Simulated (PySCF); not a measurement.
# M05-D3(0)/def2-mTZVPP (seminumerical exchange, core potential, max memory mb 1860) run of ClTl (TlCl)

What is the vertical singlet–triplet gap of ClTl (TlCl) at M05-D3(0)/def2-mTZVPP (seminumerical exchange, core potential, max memory mb 1860)? 

The calculation is run with PySCF 2.14.0.

### Step 1. The system as given

ClTl: 2 atoms, total charge 0, spin state singlet. As SMILES, `[Cl][Tl]`. The bond length is the measured one.

Bond lengths: Cl1–Tl2 2.485 Å.

### Step 2. The energy at M05-D3(0)/def2-mTZVPP (seminumerical exchange, core potential, max memory mb 1860)

job.py reads:

```python
from pyscf import gto, dft
from pyscf import sgx

system = gto.Mole()
system.atom = '''
Cl     0.000000     0.000000     0.000000
Tl     0.000000     0.000000     4.695641
'''
system.unit = 'bohr'
system.verbose = 4
system.max_memory = 1860
system.ecp = {'Tl': 'def2-svp'}
system.basis = 'def2-mtzvpp'
system.build()

calc0 = dft.RKS(system)
calc0.xc = 'm05'
calc0 = sgx.sgx_fit(calc0, auxbasis='def2-universal-jfit')
calc0.disp = 'd3zero'
calc0.kernel()

e_tot = calc0.e_tot
print('E = %.10f Eh' % e_tot)
```

On the command line:

```sh
$ OMP_NUM_THREADS=1 python job.py
```

The program printed:

```text
PySCF version 2.14.0

[INPUT] num. atoms = 2
[INPUT] num. electrons = 38
[INPUT] charge = 0
[INPUT] spin (= nelec alpha-beta = 2S) = 0
[INPUT] symmetry False subgroup None
[INPUT] Mole.unit = bohr
[INPUT] Symbol           X                Y                Z      unit          X                Y                Z       unit  Magmom
[INPUT]  1 Cl     0.000000000000   0.000000000000   0.000000000000 AA    0.000000000000   0.000000000000   0.000000000000 Bohr   0.0
[INPUT]  2 Tl     0.000000000000   0.000000000000   2.484826207862 AA    0.000000000000   0.000000000000   4.695641000000 Bohr   0.0

nuclear repulsion = 76.027958696161
number of shells = 25
number of NR pGTOs = 128
number of NR cGTOs = 63
basis = def2-mtzvpp
ecp = {'Tl': 'def2-svp'}

******** <class 'pyscf.sgx.sgx.SGXRKS'> ********
method = SGXRKS
initial guess = minao
damping factor = 0
level_shift factor = 0
DIIS = <class 'pyscf.scf.diis.CDIIS'>
diis_start_cycle = 1
diis_space = 8
diis_damp = 0
SCF conv_tol = 1e-09
SCF conv_tol_grad = None
SCF max_cycles = 50
direct_scf = True
direct_scf_tol = 1e-13
XC library pyscf.dft.libxc version 7.0.0
    S. Lehtola, C. Steigemann, M. J.T. Oliveira, and M. A.L. Marques.,  SoftwareX 7, 1–5 (2018)
XC functionals = m05
radial grids:
    Treutler-Ahlrichs [JCP 102, 346 (1995); DOI:10.1063/1.469408] (M4) radial grids

becke partition: Becke, JCP 88, 2547 (1988); DOI:10.1063/1.454033
pruning grids: <function nwchem_prune>
grids dens level: 3
symmetrized grids: False
atomic radii adjust function: <function treutler_atomic_radii_adjust>
small_rho_cutoff = 0
tot grids = 8904
Set gradient conv threshold to 3.16228e-05
Initial guess from minao.
tot grids = 41808
Calc dispersion correction with DFTD3.
Parameters: xc=m05, version=d3zero, atm=False
init E= -602.454076136243
  HOMO = -0.614001135529265  LUMO = -0.436174809362431  gap/eV = 4.83890
cycle= 1 E= -632.316755028735  delta_E= -29.9  |g|= 1.47  |ddm|= 9.07
  HOMO = -0.164866274540509  LUMO = 0.00737188467917543  gap/eV = 4.68684
cycle= 2 E= -632.303259069717  delta_E= 0.0135  |g|= 1.65  |ddm|= 4.73
  HOMO = -0.258617074808228  LUMO = -0.0538479582264759  gap/eV = 5.57205
cycle= 3 E= -632.77021129626  delta_E= -0.467  |g|= 0.0564  |ddm|= 1.86
  HOMO = -0.273737355742198  LUMO = -0.0598317357387292  gap/eV = 5.82067
cycle= 4 E= -632.770442984824  delta_E= -0.000232  |g|= 0.0478  |ddm|= 0.143
  HOMO = -0.268980234376767  LUMO = -0.0615624832118242  gap/eV = 5.64412
cycle= 5 E= -632.771035404807  delta_E= -0.000592  |g|= 0.00929  |ddm|= 0.0566
  HOMO = -0.270317618793278  LUMO = -0.0613898172923588  gap/eV = 5.68522
cycle= 6 E= -632.771064453083  delta_E= -2.9e-05  |g|= 0.00228  |ddm|= 0.0174
  HOMO = -0.270293012635784  LUMO = -0.061475289043492  gap/eV = 5.68222
cycle= 7 E= -632.771066547482  delta_E= -2.09e-06  |g|= 0.000551  |ddm|= 0.00478
  HOMO = -0.270345630437199  LUMO = -0.0615303109541371  gap/eV = 5.68215
cycle= 8 E= -632.77106662487  delta_E= -7.74e-08  |g|= 8.63e-05  |ddm|= 0.000659
  HOMO = -0.270351027034119  LUMO = -0.0615317287972965  gap/eV = 5.68226
cycle= 9 E= -632.77106663132  delta_E= -6.45e-09  |g|= 5.4e-06  |ddm|= 0.000261
  HOMO = -0.270351234811721  LUMO = -0.0615308381575968  gap/eV = 5.68229
cycle= 10 E= -632.771066631403  delta_E= -8.37e-11  |g|= 1.67e-06  |ddm|= 1.89e-05
  HOMO = -0.270351010181734  LUMO = -0.0615311147220294  gap/eV = 5.68228
Extra cycle  E= -632.771066631486  delta_E= -8.23e-11  |g|= 2.14e-06  |ddm|= 5.18e-06
converged SCF energy = -632.771066631486
E = -632.7710666315 Eh
```

It took 9.3 s on 1 thread of Intel Xeon at 2.80GHz (Skylake/Cascade Lake), shared host; peak memory 0.24 GiB.

### Step 3. The triplet, same level

run.py reads:

```python
from pyscf import gto, dft
from pyscf import sgx

mol = gto.Mole()
mol.atom = '''
Cl     0.000000     0.000000     0.000000
Tl     0.000000     0.000000     4.695641
'''
mol.verbose = 4
mol.max_memory = 1860
mol.basis = 'def2-mtzvpp'
mol.spin = 2
mol.unit = 'bohr'
mol.ecp = {'Tl': 'def2-svp'}
mol.build()

calc0 = dft.UKS(mol, xc='m05')
calc0 = sgx.sgx_fit(calc0, auxbasis='def2-universal-jfit')
calc0.disp = 'd3zero'
calc0.kernel()

e_tot = calc0.e_tot
print('E = %.10f Eh' % e_tot)
```

On the command line:

```sh
$ OMP_NUM_THREADS=1 python run.py
```

The program printed:

```text
PySCF version 2.14.0

[INPUT] num. atoms = 2
[INPUT] num. electrons = 38
[INPUT] charge = 0
[INPUT] spin (= nelec alpha-beta = 2S) = 2
[INPUT] symmetry False subgroup None
[INPUT] Mole.unit = bohr
[INPUT] Symbol           X                Y                Z      unit          X                Y                Z       unit  Magmom
[INPUT]  1 Cl     0.000000000000   0.000000000000   0.000000000000 AA    0.000000000000   0.000000000000   0.000000000000 Bohr   0.0
[INPUT]  2 Tl     0.000000000000   0.000000000000   2.484826207862 AA    0.000000000000   0.000000000000   4.695641000000 Bohr   0.0

nuclear repulsion = 76.027958696161
number of shells = 25
number of NR pGTOs = 128
number of NR cGTOs = 63
basis = def2-mtzvpp
ecp = {'Tl': 'def2-svp'}

******** <class 'pyscf.sgx.sgx.SGXUKS'> ********
method = SGXUKS
initial guess = minao
damping factor = 0
level_shift factor = 0
DIIS = <class 'pyscf.scf.diis.CDIIS'>
diis_start_cycle = 1
diis_space = 8
diis_damp = 0
SCF conv_tol = 1e-09
SCF conv_tol_grad = None
SCF max_cycles = 50
direct_scf = True
direct_scf_tol = 1e-13
number electrons alpha = 20  beta = 18
XC library pyscf.dft.libxc version 7.0.0
    S. Lehtola, C. Steigemann, M. J.T. Oliveira, and M. A.L. Marques.,  SoftwareX 7, 1–5 (2018)
XC functionals = m05
radial grids:
    Treutler-Ahlrichs [JCP 102, 346 (1995); DOI:10.1063/1.469408] (M4) radial grids

becke partition: Becke, JCP 88, 2547 (1988); DOI:10.1063/1.454033
pruning grids: <function nwchem_prune>
grids dens level: 3
symmetrized grids: False
atomic radii adjust function: <function treutler_atomic_radii_adjust>
small_rho_cutoff = 0
tot grids = 8904
Set gradient conv threshold to 3.16228e-05
tot grids = 41808
Calc dispersion correction with DFTD3.
Parameters: xc=m05, version=d3zero, atm=False
init E= -602.454076136243

[... the frontier-level lines of each cycle are left out ...]



cycle= 1 E= -631.92599631833  delta_E= -29.5  |g|= 1.15  |ddm|= 6.48


cycle= 2 E= -631.263734535416  delta_E= 0.662  |g|= 1.77  |ddm|= 4.14


cycle= 3 E= -632.534628563522  delta_E= -1.27  |g|= 0.185  |ddm|= 2.34


cycle= 4 E= -632.469066667382  delta_E= 0.0656  |g|= 0.375  |ddm|= 1.56


cycle= 5 E= -632.569084768932  delta_E= -0.1  |g|= 0.163  |ddm|= 0.416


cycle= 6 E= -632.592009039703  delta_E= -0.0229  |g|= 0.0732  |ddm|= 0.244


cycle= 7 E= -632.597974223127  delta_E= -0.00597  |g|= 0.0126  |ddm|= 0.179


cycle= 8 E= -632.598268747154  delta_E= -0.000295  |g|= 0.00452  |ddm|= 0.0505


cycle= 9 E= -632.598289460931  delta_E= -2.07e-05  |g|= 0.0042  |ddm|= 0.0202


cycle= 10 E= -632.598302879237  delta_E= -1.34e-05  |g|= 0.00149  |ddm|= 0.00712


cycle= 11 E= -632.598304769212  delta_E= -1.89e-06  |g|= 0.000257  |ddm|= 0.00322


cycle= 12 E= -632.598304840067  delta_E= -7.09e-08  |g|= 0.000116  |ddm|= 0.000596


cycle= 13 E= -632.598304858044  delta_E= -1.8e-08  |g|= 3.19e-05  |ddm|= 0.00041


cycle= 14 E= -632.598304858031  delta_E= 1.32e-11  |g|= 3.32e-06  |ddm|= 0.000115


Extra cycle  E= -632.598304858274  delta_E= -2.43e-10  |g|= 1.89e-06  |ddm|= 1.03e-05
converged SCF energy = -632.598304858274  <S^2> = 2.0041282  2S+1 = 3.0027509
E = -632.5983048583 Eh
```

It took 15 s on 1 thread of Intel Xeon at 2.80GHz (Skylake/Cascade Lake), shared host; peak memory 0.25 GiB.

### Step 4. What came out

At M05-D3(0)/def2-mTZVPP (seminumerical exchange, core potential, max memory mb 1860):

```
                                        quantity          value
                           singlet: total energy  -632.77107 Eh
                          singlet: dipole moment         4.44 D
                            singlet: HOMO energy       -7.36 eV
                            singlet: LUMO energy       -1.67 eV
                          singlet: HOMO–LUMO gap        5.68 eV
                      singlet: dispersion energy   -0.20 kJ/mol
                           triplet: total energy  -632.59830 Eh
                          triplet: dipole moment         1.35 D
     triplet: HOMO energy (highest over α and β)       -3.14 eV
                      triplet: dispersion energy   -0.20 kJ/mol
                                   triplet: ⟨S²⟩          2.004
vertical energy of the triplet above the singlet       4.701 eV
```

At this shape the triplet lies 4.70 eV (454 kJ/mol) above the singlet.
